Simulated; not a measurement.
**LiWN2 (R3m): test of the smearing width in Python**

Aim: a test of the smearing width, for LiWN2 (R3m), run from a script.

All numbers are computed with an electronic-structure code, driven from Python. Level of theory: DFT PBEsol, plane waves, PAW.

## 1. Starting point

Symmetry: R3m, No. 160, trigonal system. Conventional cell: a = 2.961 Å, b = 2.961 Å, c = 16.210 Å, α = 90.00°, β = 90.00°, γ = 120.00°. Li (site symmetry 3m) has 6 N at 2.19 to 2.36 Å in its first shell of neighbours. W (site symmetry 3m) has 6 N at 2.09 to 2.10 Å in its first shell of neighbours. N (site symmetry 3m) is surrounded by 3 W at 2.09 Å and 3 Li at 2.36 Å. Around N (site symmetry 3m) lie 3 W at 2.10 Å and 3 Li at 2.19 Å.

The script holds or builds the structure itself.

## 2. The script

liwn2_smear.py reads:

```python
import warnings

import dft as az


def main() -> None:
    warnings.simplefilter("ignore", az.DeckWarning)

    xtal = (
        az.Lattice.from_parameters(2.96089, 2.96089, 16.21005, alpha=90, beta=90, gamma=120)
        .space_group(160)
        .atom("Li", (2 / 3, 1 / 3, 0.16243))
        .atom("W", (0.0, 0.0, 0.00331))
        .atom("N", (1 / 3, 2 / 3, 0.26274))
        .atom("N", (1 / 3, 2 / 3, 0.07818))
        .primitive()
    )

    job = (
        xtal.calculation()
        .functional("pbesol")
        .kpoints(8)
        .pseudopotentials("paw")
        .stress()
    )

    rows = []
    for value in [0.5, 0.3, 0.2, 0.1]:
        r = job.occupations("methfessel_paxton", width=value).run().report
        rows.append((value, r["free_energy_ev"] / len(r["lattice"]["sites"]), r["n_iterations"], sum(r["stress_gpa"][i][i] for i in range(3)) / 3, r["n_kpoints"]))

    print("  width (eV)   F/atom (eV)    iterations       P (GPa)      k-points")
    for row in rows:
        print(f"{str(row[0]):>12s}  {row[1]:12.5f}  {row[2]:12d}  {row[3]:12.3f}  {row[4]:12d}")

    for row in rows[:-1]:
        shift = 1000 * (row[1] - rows[-1][1])
        print(f"{row[0]}: {shift:+.2f} meV/atom" + ("  (within 2 meV)" if abs(shift) < 2 else ""))


if __name__ == "__main__":
    main()
```

## 3. What the engine is handed

The package turns the script's settings into the engine's input (first run):

```yaml
crystal:
  lattice:
    a: 2.96089
    b: 2.96089
    c: 16.21005
    alpha: 90.0
    beta: 90.0
    gamma: 120.0
  space_group: 160
  atoms:
    - { symbol: Li, position: [0.6666666666666666, 0.3333333333333333, 0.16243] }
    - { symbol: W, position: [0.0, 0.0, 0.00331] }
    - { symbol: "N", position: [0.3333333333333333, 0.6666666666666666, 0.26274] }
    - { symbol: "N", position: [0.3333333333333333, 0.6666666666666666, 0.07818] }
  reduce_to_primitive: true
kpoints:
  mp_grid:
    grid: [8, 8, 8]
hamiltonian:
  xc: pbesol
  pseudopotentials:
    kind: paw
scf:
  occupations:
    method: methfessel_paxton
    width: 0.5
output:
  stress: true
```

## 4. Running it

Run with:

```bash
$ python liwn2_smear.py
```

What it wrote:

```text
  width (eV)   F/atom (eV)    iterations       P (GPa)      k-points
         0.5   -2804.71657             6        -8.281            65
         0.3   -2804.71496             6        -8.349            65
         0.2   -2804.71430             7        -8.378            65
         0.1   -2804.71373             7        -8.396            65
0.5: -2.84 meV/atom
0.3: -1.23 meV/atom  (within 2 meV)
0.2: -0.57 meV/atom  (within 2 meV)
```

Run time: 15 s. Hardware: 1 thread of Arm Neoverse V2, shared host; peak memory 0.41 GiB.

## 5. What changed from run to run

The engine's inputs for the other runs:

Run 2, against run 1:

```diff
@@ -26 +26 @@
-    width: 0.5
+    width: 0.3
```

Run 3, against run 1:

```diff
@@ -26 +26 @@
-    width: 0.5
+    width: 0.2
```

Run 4, against run 1:

```diff
@@ -26 +26 @@
-    width: 0.5
+    width: 0.1
```

## 6. What each run gave

The 4 runs, in the order started:

```
run  width (eV)  energy from run 4 (meV/atom)  the same at zero width (meV/atom)  pressure (GPa)  SCF cycles  CPU time (s)
  1         0.5                         -2.84                              -1.84           -8.28           6           3.4
  2         0.3                         -1.23                              -0.82           -8.35           6           3.2
  3         0.2                         -0.57                              -0.42           -8.38           7             4
  4         0.1                          0.00                               0.00           -8.40           7           3.5
```

Energies are free energies F = E - TS of the smeared occupations. 

## 7. What came out

| quantity | value |
| --- | --- |
| runs compared | 4 |
| last run but one, from the last | -0.57 meV/atom |
| within 5 meV/atom of the last run from | 0.5 |

In words: Going from 0.1 to 0.5 eV changes F by -2.8 meV an atom. This scheme is built to cancel the term in the square of the width, so the shifts stay small and are partly the mesh's error. The pressure moves from -8.40 to -8.28 GPa. Notes:
- No spin polarisation was allowed.
- For a metal this k-point mesh is coarse: on a finer one energies can move by several to tens of meV an atom and pressures by half a GPa or more, differences at one mesh by less.
- The narrowest width needs the finest mesh, so the last row is no converged reference.
- Pressure is positive in compression.
- Spin-orbit coupling, which matters for elements this heavy, is left out.
- At these settings the cell as given stands under about -8 GPa, so it isn't at this functional's equilibrium volume.
- The structure comes from a database of computed cells and needn't be a stable or known phase.
